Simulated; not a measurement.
# TaBe3: one candidate structure, part 2 of 3

Aim: relax TaBe3 from this start, structure listed in a database for this formula (R-3m, No. 166), and see where it ends.

DFT PBE, scalar-relativistic, plane waves, PAW. The steps go on from the part before.

## (3) The relaxation

input.yaml, as its differences from that of step 2:

```diff
@@ -21,3 +21,3 @@
 kpoints:
-  mp_grid: { grid: [6, 6, 6] }
+  mp_grid: { grid: [12, 12, 12] }
 hamiltonian:
@@ -26,3 +26,2 @@
   occupations: { method: gaussian, width: 0.1 }
-  lower_state_search: "off"
 output:
@@ -31 +30,10 @@
   eigenvalues: true
+  write_density: true
+  write_potential: true
+  elf: true
+  volumetric_format: npy
+relax:
+  adjacent_minimum: "off"
+  f_tol: 0.01
+  max_steps: 80
+  cell: { stress_tol: 0.05 }
```

The run is started by

```
$ dft run input.yaml --threads 1 --pin off --max-ram 2560MiB --backend cpu --events-out ev --progress --plain --runs-dir out
```

The program printed:

```text
Warning: RAYON_NUM_THREADS=1 ignored (pool sized by the plan → 1); use --threads N
basis.fft_grid_basis auto: the FFT boxes are laid along the combinations [[1, -1, 0], [0, 1, 0], [0, -1, 1]] of the cell's own vectors, 4.550, 7.446 and 4.550 Å long. The dense box has 32×50×32 points. Along the cell's own vectors, as sized, it would have 50×50×50, 2.44 times as many. Of the 12 symmetry operations that the crystal satisfies within crystal.symmetry.tolerance (time reversal apart; of a slab, those that keep its plane) the dense box along the cell's own vectors carries 12, and the one as laid loses 8 of those. basis.fft_grid_basis: typed keeps the cell's own vectors: state it where this run's energies or levels are differenced outside the engine with another run's, or held beside a run that keeps those vectors. Those combinations have planes normal to reciprocal vector 3, as the cell's own vectors have. Each planar average written beside output.write_density, output.write_potential has a row for each plane of the box: 32. The volumetric files lie along those combinations, not along the cell's own vectors: a cube or XSF file states them, and fields.json those of NumPy files.
Engine: dft, aarch64-unknown-linux-gnu
Pseudopotentials: kind: paw
Pseudopotential: Ta, paw, valence charge 13, recommended cutoff 420 eV (normal), Ta.paw
Pseudopotential: Be, paw, valence charge 2, recommended cutoff 420 eV (normal), Be.paw
Functional definition: PBE
  parameter kappa = 0.804
  parameter beta = 0.06672455060314922
  exchange = pbe_x(kappa = kappa, mu = beta*pi^2/3)
  correlation = pbe_c(beta = beta)
Crystal: 12 atoms, lattice volume = 124.898 Å³
Basis set: ecut = 420 eV, 2453 PW (Γ), FFT grids on a1−a2, a2, −a2+a3, exchange–correlation on 64×100×64 points (8 copies of the dense FFT grid, shifted against one another)
Bands: 41, of which v1, the nominal top of the filled ones, is band 29 counted from 1 (28 counted from 0)
Symmetry: 12 space group operations
Space group: R-3m (ITA 166), of the structure as read, at distance tolerance 5.0e-5 Å
k-points: 189 of 1728
Non-local potential: Ta, projectors of the file, l = 0: 3, l = 1: 2, l = 2: 2, l = 3: 1
Non-local potential: Be, projectors of the file, l = 0: 2, l = 1: 2, l = 2: 1
PAW form: soft (Blöchl's): semilocal exchange-correlation on the pseudo side does not see the compensation charge
PAW one-centre angular grid: Ta, 590 points (default); XC on 64 Gauss nodes
PAW one-centre angular grid: Be, 110 points (default); XC on 64 Gauss nodes
Initial density: superposition of atomic densities (neutral atoms: chi_scale 0, normalization atom), corrected by the library's trained network
Initial wavefunctions: pseudopotential atomic-orbital guess
Functional: x = pbe(κ = 0.804, μ = 0.2195149727645171), c = pbe(β = 0.06672455060314922)
SCF iter   1: F=—  HF=-30634.462763 eV  |F-HF|=—  |Δ(HF+E_count)|=         —  Δρ=4.08e-3  dr2=5.15e-2  ethr=1.77e-3  ⟨swp⟩=9.7  Hψ=43689  notcnv=0  defer=132
preconditioner: auto → Kerker (q_TF=auto, 2.394 Å⁻¹)  [metal: Δε(μ)=0.007 eV  Ē_g=6.785 eV  σ=0.100 eV  W_gap=0.04  n_scr=28 (ndim 8)  ℏωp=19.1 eV  f_vac=0.000  D(μ)=3.30/eV (n_scr^D=22)]
SCF iter   2: F=—  HF=-30634.456626 eV  |F-HF|=—  |Δ(HF+E_count)|=   6.14e-3  Δρ=2.35e-3  dr2=1.49e-2  ethr=9.03e-5  ⟨swp⟩=1.0  Hψ=9261  notcnv=0  defer=150
SCF iter   3: F=—  HF=-30634.454659 eV  |F-HF|=—  |Δ(HF+E_count)|=   1.97e-3  Δρ=3.36e-4  dr2=2.01e-4  ethr=2.61e-5  ⟨swp⟩=2.1  Hψ=8864  notcnv=0  defer=150
SCF iter   4: F=—  HF=-30634.454616 eV  |F-HF|=—  |Δ(HF+E_count)|=   4.27e-5  Δρ=1.01e-4  dr2=1.59e-5  ethr=3.53e-7  ⟨swp⟩=2.2  Hψ=9581  notcnv=0  defer=150
SCF iter   5: F=—  HF=-30634.454457 eV  |F-HF|=—  |Δ(HF+E_count)|=   1.59e-4  Δρ=8.88e-6  dr2=1.08e-7  ethr=2.80e-8  ⟨swp⟩=2.0  Hψ=9721  notcnv=0  defer=150
SCF iter   6: F=-30634.454457 eV  HF=-30634.454457 eV  |F-HF|=3.66e-9  |Δ(HF+E_count)|=   4.65e-9  Δρ=2.03e-6  dr2=6.48e-9  ethr=1.75e-10  ⟨swp⟩=14.5  Hψ=51214  notcnv=0
SCF 1 converged in 6 iterations: F = -30634.454457 eV  dr2 = 6.48e-9
relax step   1: F+E_penalty+E_count = -30634.45445737 eV  Δ(F+E_penalty+E_count) = +0.000e0 eV  max|allowed force component| = 5.468e-2 eV/Å  Δτ_max = 0.0000 Å  P = +0.520 GPa  Ω = 124.898 Å³  (6 SCF iters, dr2 threshold 1.00e-7 eV, accepted)
Crystal: 12 atoms, lattice volume = 125.428 Å³
Basis set: ecut = 420 eV, 2465 PW (Γ), FFT grids on a1−a2, a2, −a2+a3, exchange–correlation on 64×100×64 points (8 copies of the dense FFT grid, shifted against one another)
Initial density: handed on by an earlier stage of this run
Initial wavefunctions: those handed on with the density
iter 1 solved again at ethr=3.09e-6 eV; its pass at ethr=3.10e-3 eV (dr2=1.76e-3 eV) is discarded
SCF iter   1: F=—  HF=-30634.455266 eV  |F-HF|=—  |Δ(HF+E_count)|=         —  Δρ=6.90e-4  dr2=1.67e-3  ethr=3.09e-6  ⟨swp⟩=2.5  Hψ=34157  notcnv=0
preconditioner: auto → Kerker (q_TF=auto, 2.392 Å⁻¹)  [metal: Δε(μ)=0.004 eV  Ē_g=6.756 eV  σ=0.100 eV  W_gap=0.02  n_scr=28 (ndim 8)  ℏωp=19.0 eV  f_vac=0.000  D(μ)=3.39/eV (n_scr^D=28)]
SCF iter   2: F=—  HF=-30634.455072 eV  |F-HF|=—  |Δ(HF+E_count)|=   1.94e-4  Δρ=3.79e-4  dr2=4.72e-4  ethr=2.93e-6  ⟨swp⟩=1.0  Hψ=7749  notcnv=0
SCF iter   3: F=—  HF=-30634.454839 eV  |F-HF|=—  |Δ(HF+E_count)|=   2.32e-4  Δρ=4.98e-5  dr2=4.48e-6  ethr=8.27e-7  ⟨swp⟩=2.4  Hψ=10406  notcnv=0
iter 4 did not close the SCF: its close was put off for the readings that it lacked (scf_convergence_deferred on its scf_iter line)
SCF iter   4: F=-30634.454838 eV  HF=-30634.454838 eV  |F-HF|=1.05e-7  |Δ(HF+E_count)|=   1.24e-6  Δρ=7.98e-6  dr2=1.40e-7  ethr=7.87e-9  ⟨swp⟩=2.0  Hψ=10770  notcnv=0
iter 5 did not close the SCF: its close was put off for the readings that it lacked (scf_convergence_deferred on its scf_iter line)
SCF iter   5: F=-30634.454838 eV  HF=-30634.454838 eV  |F-HF|=1.21e-9  |Δ(HF+E_count)|=   2.06e-8  Δρ=1.23e-6  dr2=2.15e-9  ethr=2.45e-10  ⟨swp⟩=2.2  Hψ=9727  notcnv=0
SCF iter   6: F=-30634.454838 eV  HF=-30634.454838 eV  |F-HF|=2.18e-11  |Δ(HF+E_count)|=  4.98e-10  Δρ=1.23e-7  dr2=2.07e-11  ethr=3.77e-12  ⟨swp⟩=5.7  Hψ=39561  notcnv=0
SCF 2 converged in 6 iterations: F = -30634.454838 eV  dr2 = 2.07e-11
relax step   2: F+E_penalty+E_count = -30634.45483817 eV  Δ(F+E_penalty+E_count) = -3.808e-4 eV  max|allowed force component| = 8.674e-2 eV/Å  Δτ_max = 0.0073 Å  P = -0.148 GPa  Ω = 125.428 Å³  energy of the carried Pulay correction = -1.683e-4 eV  (6 SCF iters, dr2 threshold 7.10e-7 eV, accepted)
Crystal: 12 atoms, lattice volume = 125.347 Å³
iter 1 solved again at ethr=7.49e-7 eV; its pass at ethr=3.10e-3 eV (dr2=4.27e-4 eV) is discarded
SCF iter   1: F=—  HF=-30634.455567 eV  |F-HF|=—  |Δ(HF+E_count)|=         —  Δρ=3.73e-4  dr2=4.07e-4  ethr=7.49e-7  ⟨swp⟩=2.0  Hψ=31530  notcnv=0
preconditioner: auto → Kerker (q_TF=auto, 2.392 Å⁻¹)  [metal: Δε(μ)=0.010 eV  Ē_g=6.760 eV  σ=0.100 eV  W_gap=0.06  n_scr=28 (ndim 8)  ℏωp=19.1 eV  f_vac=0.000  D(μ)=3.35/eV (n_scr^D=28)]
SCF iter   2: F=—  HF=-30634.455392 eV  |F-HF|=—  |Δ(HF+E_count)|=   1.75e-4  Δρ=2.10e-4  dr2=1.28e-4  ethr=7.14e-7  ⟨swp⟩=1.0  Hψ=7749  notcnv=0
SCF iter   3: F=—  HF=-30634.455373 eV  |F-HF|=—  |Δ(HF+E_count)|=   1.91e-5  Δρ=2.17e-5  dr2=6.88e-7  ethr=2.25e-7  ⟨swp⟩=2.2  Hψ=9994  notcnv=0
iter 4 did not close the SCF: its close was put off for the readings that it lacked (scf_convergence_deferred on its scf_iter line)
SCF iter   4: F=-30634.455373 eV  HF=-30634.455373 eV  |F-HF|=4.10e-9  |Δ(HF+E_count)|=   1.38e-7  Δρ=2.88e-6  dr2=9.18e-9  ethr=1.21e-9  ⟨swp⟩=2.1  Hψ=10795  notcnv=0
iter 5 did not close the SCF: its close was put off for the readings that it lacked (scf_convergence_deferred on its scf_iter line)
SCF iter   5: F=-30634.455373 eV  HF=-30634.455373 eV  |F-HF|=9.82e-11  |Δ(HF+E_count)|=  7.13e-10  Δρ=4.80e-7  dr2=2.42e-10  ethr=1.61e-11  ⟨swp⟩=2.4  Hψ=12093  notcnv=0
SCF iter   6: F=-30634.455373 eV  HF=-30634.455373 eV  |F-HF|=7.28e-12  |Δ(HF+E_count)|=  4.37e-11  Δρ=8.22e-8  dr2=9.49e-12  ethr=1.00e-12  ⟨swp⟩=5.6  Hψ=35821  notcnv=0
SCF 3 converged in 6 iterations: F = -30634.455373 eV  dr2 = 9.49e-12
relax step   3: F+E_penalty+E_count = -30634.45537272 eV  Δ(F+E_penalty+E_count) = -5.345e-4 eV  max|allowed force component| = 1.266e-2 eV/Å  Δτ_max = 0.0049 Å  P = -0.058 GPa  Ω = 125.347 Å³  energy of the carried Pulay correction = -1.428e-4 eV  (6 SCF iters, dr2 threshold 4.70e-7 eV, accepted)
Crystal: 12 atoms, lattice volume = 125.302 Å³
iter 1 solved again at ethr=6.64e-8 eV; its pass at ethr=3.10e-3 eV (dr2=3.78e-5 eV) is discarded
SCF iter   1: F=—  HF=-30634.455549 eV  |F-HF|=—  |Δ(HF+E_count)|=         —  Δρ=7.35e-5  dr2=3.69e-5  ethr=6.64e-8  ⟨swp⟩=2.3  Hψ=33763  notcnv=0
preconditioner: auto → Kerker (q_TF=auto, 2.393 Å⁻¹)  [metal: Δε(μ)=0.009 eV  Ē_g=6.762 eV  σ=0.100 eV  W_gap=0.05  n_scr=28 (ndim 8)  ℏωp=19.1 eV  f_vac=0.000  D(μ)=3.35/eV (n_scr^D=28)]
SCF iter   2: F=—  HF=-30634.455408 eV  |F-HF|=—  |Δ(HF+E_count)|=   1.42e-4  Δρ=3.90e-5  dr2=1.05e-5  ethr=6.48e-8  ⟨swp⟩=1.0  Hψ=7749  notcnv=0
SCF iter   3: F=—  HF=-30634.455404 eV  |F-HF|=—  |Δ(HF+E_count)|=   3.13e-6  Δρ=4.92e-6  dr2=4.49e-8  ethr=1.84e-8  ⟨swp⟩=1.0  Hψ=7750  notcnv=0
iter 4 did not close the SCF: its close was put off for the readings that it lacked (scf_convergence_deferred on its scf_iter line)
SCF iter   4: F=-30634.455404 eV  HF=-30634.455404 eV  |F-HF|=2.26e-10  |Δ(HF+E_count)|=   1.65e-8  Δρ=6.50e-7  dr2=4.78e-10  ethr=7.88e-11  ⟨swp⟩=2.0  Hψ=10763  notcnv=0
iter 5 did not close the SCF: its close was put off for the readings that it lacked (scf_convergence_deferred on its scf_iter line)
SCF iter   5: F=-30634.455404 eV  HF=-30634.455404 eV  |F-HF|=3.27e-11  |Δ(HF+E_count)|=  9.82e-11  Δρ=1.63e-7  dr2=4.51e-11  ethr=1.00e-12  ⟨swp⟩=2.5  Hψ=12041  notcnv=0
SCF iter   6: F=-30634.455404 eV  HF=-30634.455404 eV  |F-HF|=7.28e-12  |Δ(HF+E_count)|=    0.00e0  Δρ=2.42e-8  dr2=6.18e-13  ethr=1.00e-12  ⟨swp⟩=4.6  Hψ=30477  notcnv=0
SCF 4 converged in 6 iterations: F = -30634.455404 eV  dr2 = 6.18e-13
relax step   4: F+E_penalty+E_count = -30634.45540438 eV  Δ(F+E_penalty+E_count) = -3.166e-5 eV  max|allowed force component| = 5.862e-4 eV/Å  Δτ_max = 0.0005 Å  P = +0.006 GPa  Ω = 125.302 Å³  energy of the carried Pulay correction = -1.283e-4 eV  (6 SCF iters, accepted)
Initial wavefunctions: pseudopotential atomic-orbital guess (no wavefunctions were taken with the density)
iter 1 solved again at ethr=5.62e-7 eV; its pass at ethr=3.10e-3 eV (dr2=3.20e-4 eV) is discarded
SCF iter   1: F=—  HF=-30634.455657 eV  |F-HF|=—  |Δ(HF+E_count)|=         —  Δρ=9.34e-5  dr2=2.28e-7  ethr=5.62e-7  ⟨swp⟩=3.0  Hψ=61576  notcnv=0
eigensolver tolerance schedule: the retry pair's looser diagonalisation over-reported the residual by 1401.17 of it (diagonalisation noise at 0.34 of the residual, at the tolerance the schedule requests for it); recorded, not acted on — ethr = c·dr2/N_el stays at c = 1.0e-1
SCF iter   2: F=—  HF=-30634.455528 eV  |F-HF|=—  |Δ(HF+E_count)|=   1.29e-4  Δρ=4.73e-5  dr2=5.86e-8  ethr=4.01e-10  ⟨swp⟩=2.2  Hψ=12944  notcnv=0
SCF iter   3: F=—  HF=-30634.455532 eV  |F-HF|=—  |Δ(HF+E_count)|=   3.94e-6  Δρ=7.02e-7  dr2=4.31e-10  ethr=1.03e-10  ⟨swp⟩=1.0  Hψ=7749  notcnv=0
iter 4 did not close the SCF: its close was put off for the readings that it lacked (scf_convergence_deferred on its scf_iter line)
SCF iter   4: F=-30634.455532 eV  HF=-30634.455532 eV  |F-HF|=5.46e-11  |Δ(HF+E_count)|=  5.09e-10  Δρ=1.91e-7  dr2=6.86e-11  ethr=1.00e-12  ⟨swp⟩=2.2  Hψ=9684  notcnv=0
iter 5 did not close the SCF: its close was put off for the readings that it lacked (scf_convergence_deferred on its scf_iter line)
SCF iter   5: F=-30634.455532 eV  HF=-30634.455532 eV  |F-HF|=1.46e-11  |Δ(HF+E_count)|=  1.46e-11  Δρ=3.93e-8  dr2=2.25e-12  ethr=1.00e-12  ⟨swp⟩=1.0  Hψ=7749  notcnv=0
iter 6 did not close the SCF: its close was put off for the readings that it lacked (scf_convergence_deferred on its scf_iter line)
SCF iter   6: F=-30634.455532 eV  HF=-30634.455532 eV  |F-HF|=1.46e-11  |Δ(HF+E_count)|=  2.18e-11  Δρ=8.64e-9  dr2=1.25e-13  ethr=1.00e-12  ⟨swp⟩=1.0  Hψ=7749  notcnv=0
iter 7 did not close the SCF: its close was put off for the readings that it lacked (scf_convergence_deferred on its scf_iter line)
SCF iter   7: F=-30634.455532 eV  HF=-30634.455532 eV  |F-HF|=3.64e-12  |Δ(HF+E_count)|=  1.82e-11  Δρ=2.56e-9  dr2=6.60e-15  ethr=1.00e-12  ⟨swp⟩=1.0  Hψ=7749  notcnv=0
SCF iter   8: F=-30634.455532 eV  HF=-30634.455532 eV  |F-HF|=1.09e-11  |Δ(HF+E_count)|=  1.09e-11  Δρ=8.07e-10  dr2=6.05e-16  ethr=1.00e-12  ⟨swp⟩=3.8  Hψ=24084  notcnv=0
SCF 5 converged in 8 iterations: F = -30634.455532 eV  dr2 = 6.05e-16
relax step   5: F+E_penalty+E_count = -30634.45553197 eV  Δ(F+E_penalty+E_count) = -1.276e-4 eV  max|allowed force component| = 5.842e-4 eV/Å  Δτ_max = 0.0000 Å  P = +0.007 GPa  Ω = 125.302 Å³  stress off target by 7.70e-3 GPa  SCF on the basis re-selected at this cell (its energy is not comparable with the rows above)  (8 SCF iters)
basis re-selected at this cell: Δ(F+E_penalty+E_count) = -1.276e-4 eV, ΔP = +0.001 GPa vs the last step (what re-selecting the basis moved, of the pressure what is left beyond the Pulay correction that the steps carried, after the strain that the cell walked since its last selection, with what the two solves' SCF thresholds leave and, on support functions, any second-order correction that the steps lacked; it is no measure of the basis error at this ecutwfc). This SCF's stress stands 7.70e-3 GPa from its target on what of the cell is left free (relax.cell.stress_tol is 5.00e-2 GPa) and its largest allowed force component is 5.84e-4 eV/Å (relax.f_tol is 1.00e-2 eV/Å): within both
SCF converged after 8 iterations
Free energy (F): -30634.455532 eV
Harris-Foulkes:  -30634.455532 eV  (|F-HF|=1.09e-11)
Internal energy: -30634.438762 eV  (E = F + TS)
E sigma→0 (E₀):  -30634.447147 eV
Entropy (-TS):   -0.016770 eV (-1.397 meV/atom)
Fermi energy:    11.977047 eV
--- Per-component energies (eV) ---
  E_band       = -427.845596
  E_kinetic    = 1284.420859
  E_local      = -2654.294190  (includes V_loc(G=0)·N_el)
  E_nonlocal   = 84.364563
  E_hartree    = 1005.195793
  E_xc         = -833.900191
  E_vxc        = -799.941517  (∫ρ·V_xc dr)
  E_paw        = -25726.603471  (= ΣΔE_a)
  E_vpaw       = -352.787334  (= ΣTr[D̂ρ^β])
  E_aug_tail   = 0.000440  (compensation charges beyond the density's cutoff)
  E_ewald      = -3793.622564
  E_smearing   = -0.016770  (= −TS)
  E_closure    = -0.000000  (closes the sum)
  Σ components = -30634.455532   (vs F -30634.455532, Δ=0.00e0)
--- Forces (eV/Å), atoms counted from 1 ---
  atom   1  Ta    -0.00000000    -0.00000000    -0.00045445
  atom   2  Ta     0.00000000     0.00000000     0.00045445
  atom   3  Ta     0.00000000     0.00000000     0.00000000
  atom   4  Be     0.00050596     0.00029211    -0.00046301
  atom   5  Be     0.00000000    -0.00058423    -0.00046301
  atom   6  Be    -0.00050596     0.00029211    -0.00046301
  atom   7  Be    -0.00050596    -0.00029211     0.00046301
  atom   8  Be    -0.00000000     0.00058423     0.00046301
  atom   9  Be     0.00050596    -0.00029211     0.00046301
  atom  10  Be    -0.00000000     0.00000000    -0.00044177
  atom  11  Be     0.00000000    -0.00000000     0.00044177
  atom  12  Be    -0.00000000     0.00000000     0.00000000
  max |Σ_I F_I| component: 4.70e-18 eV/Å
--- Stress (GPa, compression-positive) ---
        0.007698       0.000000      -0.000000
        0.000000       0.007698      -0.000000
       -0.000000      -0.000000       0.005118
  P = ⅓ Tr σ = 0.0068 GPa (0.068 kbar)
--- Band table (eV; the first three rows and the last of 189) ---
  k-point 0: bands = ["-55.4704", "-54.9296", "-54.8512", "-22.0332", "-22.0332", "-21.9410", "-21.6687", "-21.6687", "-21.5113", "-21.3478", "-21.2282", "-21.2282", "2.6087", "5.1497", "5.5245", "8.6275", "8.6275", "8.9391", "8.9503", "8.9503", "8.9800", "9.8009", "9.8344", "9.8344", "10.2038", "10.2038", "10.9683", "11.1007", "11.1007", "14.2068", "15.7645", "15.7645", "15.8872", "15.8872", "15.9639", "16.7869", "16.7869", "16.8199", "16.9641", "17.1867", "17.1867"]
  k-point 1: bands = ["-55.4704", "-54.9284", "-54.8524", "-22.0338", "-22.0334", "-21.9422", "-21.6724", "-21.6676", "-21.5165", "-21.3440", "-21.2272", "-21.2245", "2.6788", "5.1776", "5.5886", "8.1242", "8.4318", "8.6291", "9.0257", "9.3602", "9.4690", "9.8099", "9.8562", "9.8760", "10.1248", "10.2269", "10.9723", "11.0781", "11.1196", "14.3064", "15.2187", "15.5213", "15.8443", "15.8682", "16.0338", "16.3361", "16.5710", "16.5960", "17.2911", "17.3392", "17.4987"]
  k-point 2: bands = ["-55.4704", "-54.9250", "-54.8558", "-22.0355", "-22.0339", "-21.9453", "-21.6822", "-21.6643", "-21.5307", "-21.3335", "-21.2252", "-21.2149", "2.8862", "5.2620", "5.7747", "7.4927", "7.9190", "8.6484", "9.2177", "9.4816", "9.7489", "9.8640", "9.9211", "10.0227", "10.1038", "10.3081", "10.9828", "11.1750", "11.2248", "14.2419", "14.5891", "14.9388", "15.4358", "15.7167", "15.8103", "16.1005", "16.1633", "16.8602", "17.5477", "17.6274", "17.7131"]
  k-point 188: bands = ["-55.4704", "-54.9299", "-54.8509", "-22.0342", "-22.0342", "-21.9499", "-21.6668", "-21.6668", "-21.4538", "-21.3966", "-21.2291", "-21.2291", "3.1855", "3.5426", "7.8678", "8.0194", "8.4882", "8.4882", "9.0668", "9.0885", "9.1061", "9.1061", "9.6734", "9.6734", "10.3808", "10.3808", "10.6945", "11.2102", "11.2102", "13.7597", "14.9140", "14.9140", "15.8692", "15.8692", "16.9404", "17.0820", "17.0820", "17.1974", "18.2080", "18.2383", "18.2383"]
--- Relaxed structure (4 steps of the walk, 4 accepted, 1 SCFs on fresh bases) ---
  F+E_penalty+E_count = -30634.45553197 eV   max|allowed force component| = 5.842e-4 eV/Å   (the final SCF, on the basis selected at the relaxed cell)
  cell:  # Å, volume = 125.3017 Å³
    - [2.2773404016106973, 1.314823093906346, 6.974457241874431]
    - [-2.2773404016106973, 1.314823093906346, 6.974457241874431]
    - [-1.248622878158415e-34, -2.629646187812693, 6.974457241874431]
  atoms:
    - { symbol: Ta, position: [0.8597664633299645, 0.8597664633299645, 0.8597664633299645] }
    - { symbol: Ta, position: [0.14023353667003527, 0.14023353667003524, 0.14023353667003532] }
    - { symbol: Ta, position: [1.6597468250532632e-17, 5.763068896524833e-18, 2.6776287613699383e-17] }
    - { symbol: Be, position: [0.9252019603830816, 0.41583171837880895, 0.41583171837880917] }
    - { symbol: Be, position: [0.41583171837880895, 0.4158317183788089, 0.9252019603830814] }
    - { symbol: Be, position: [0.41583171837880895, 0.9252019603830816, 0.41583171837880917] }
    - { symbol: Be, position: [0.07479803961691839, 0.5841682816211908, 0.584168281621191] }
    - { symbol: Be, position: [0.5841682816211909, 0.5841682816211908, 0.0747980396169185] }
    - { symbol: Be, position: [0.584168281621191, 0.07479803961691833, 0.584168281621191] }
    - { symbol: Be, position: [0.6654576719454375, 0.6654576719454374, 0.6654576719454375] }
    - { symbol: Be, position: [0.3345423280545626, 0.3345423280545626, 0.3345423280545626] }
    - { symbol: Be, position: [0.5, 0.5, 0.5000000000000001] }
```

Wall time 5.3 min (1 thread of Arm Neoverse V2, shared host); peak memory 0.87 GiB.

Relaxation path:

| step | energy from step 1 (eV/cell) | largest force component (eV/Å) | pressure (GPa) | volume (Å³) |
| --- | --- | --- | --- | --- |
| 1 | 0.0000 | 0.0547 | 0.52 | 124.90 |
| 2 | -0.0004 | 0.0867 | -0.15 | 125.43 |
| 3 | -0.0009 | 0.0127 | -0.06 | 125.35 |
| 4 | -0.0009 | 0.0006 | 0.01 | 125.30 |
| 5 | -0.0011 | 0.0006 | 0.01 | 125.30 |

Step 1 is the start. Step 5 repeats the geometry before it on a plane-wave basis chosen anew for that cell, so its energy need not be comparable with the rows above.

Lengths and angles in the start's conventional setting:

|  | before | after | change |
| --- | --- | --- | --- |
| a (Å) | 4.550 | 4.555 | +0.1 % |
| b (Å) | 4.550 | 4.555 | +0.1 % |
| c (Å) | 20.901 | 20.923 | +0.1 % |
| volume (Å³/atom) | 10.41 | 10.44 | +0.3 % |
| shortest distance (Å) | 2.139 | 2.141 | +0.1 % |
| space group (0.01 Å) | R-3m | R-3m | same |

The run keeps the 12 symmetry operations of the start, so it could not have lowered the symmetry.

Axes a, b and c in the maps are those of this run's conventional cell (a, b, c = 4.555, 4.555, 20.923 Å).

Density in a lattice plane of the grid's cell (edges 4.55 and 20.92 Å, at 0.000 of the third edge), which holds Ta and Be.

Values in e/Å³, 12 rows by 6 columns:
```
0.37 0.26 0.27 0.07 0.27 0.26
3.71 0.85 0.27 0.26 0.27 0.85
0.26 0.27 0.27 0.24 0.27 0.27
0.07 0.25 0.23 0.27 0.23 0.25
0.25 0.26 0.27 0.25 0.27 0.26
0.06 0.27 0.27 0.35 0.27 0.27
0.25 0.26 0.27 0.25 0.27 0.26
0.07 0.25 0.23 0.27 0.23 0.25
0.26 0.27 0.27 0.24 0.27 0.27
3.71 0.85 0.27 0.26 0.27 0.85
0.37 0.26 0.27 0.07 0.27 0.26
3.05 2.02 0.23 0.23 0.23 2.02
```
Columns run along the first of these edges and rows up along the second, over one cell in 6 and 12 even steps from the bottom left corner. Atoms in the plane (fractional): Ta at (1.00, 0.86), Ta at (1.00, 0.14), Ta at (0.00, 0.00), Be at (0.50, 0.92), Be at (0.50, 0.08), Be at (1.00, 0.67), Be at (1.00, 0.33), Be at (1.00, 0.50).

ELF in the same plane.

Ten even steps from '0' (0.00) to '9' (0.67):
```
638483
727072
287778
267376
866866
797579
076467
987978
788588
077677
788588
987978
076467
797579
866866
267376
287778
727072
638483
096969
```
Columns run along the first of these edges and rows up along the second, over one cell in 6 and 20 even steps from the bottom left corner. Atoms in the plane (fractional): Ta at (1.00, 0.86), Ta at (1.00, 0.14), Ta at (0.00, 0.00), Be at (0.50, 0.92), Be at (0.50, 0.08), Be at (1.00, 0.67), Be at (1.00, 0.33), Be at (1.00, 0.50).

Both are smooth fields of the valence electrons: close to the nuclei they are not physical.

Maxima of ELF outside the ion cores: 0.69 between the atoms, 1.2 Å from Be; 0.69 on the Be–Be line, 1.1 Å from Be; 0.68 beside Be, off the lines to its neighbours, 1.2 Å from Be.

(Part 2 of 3 ends here.)
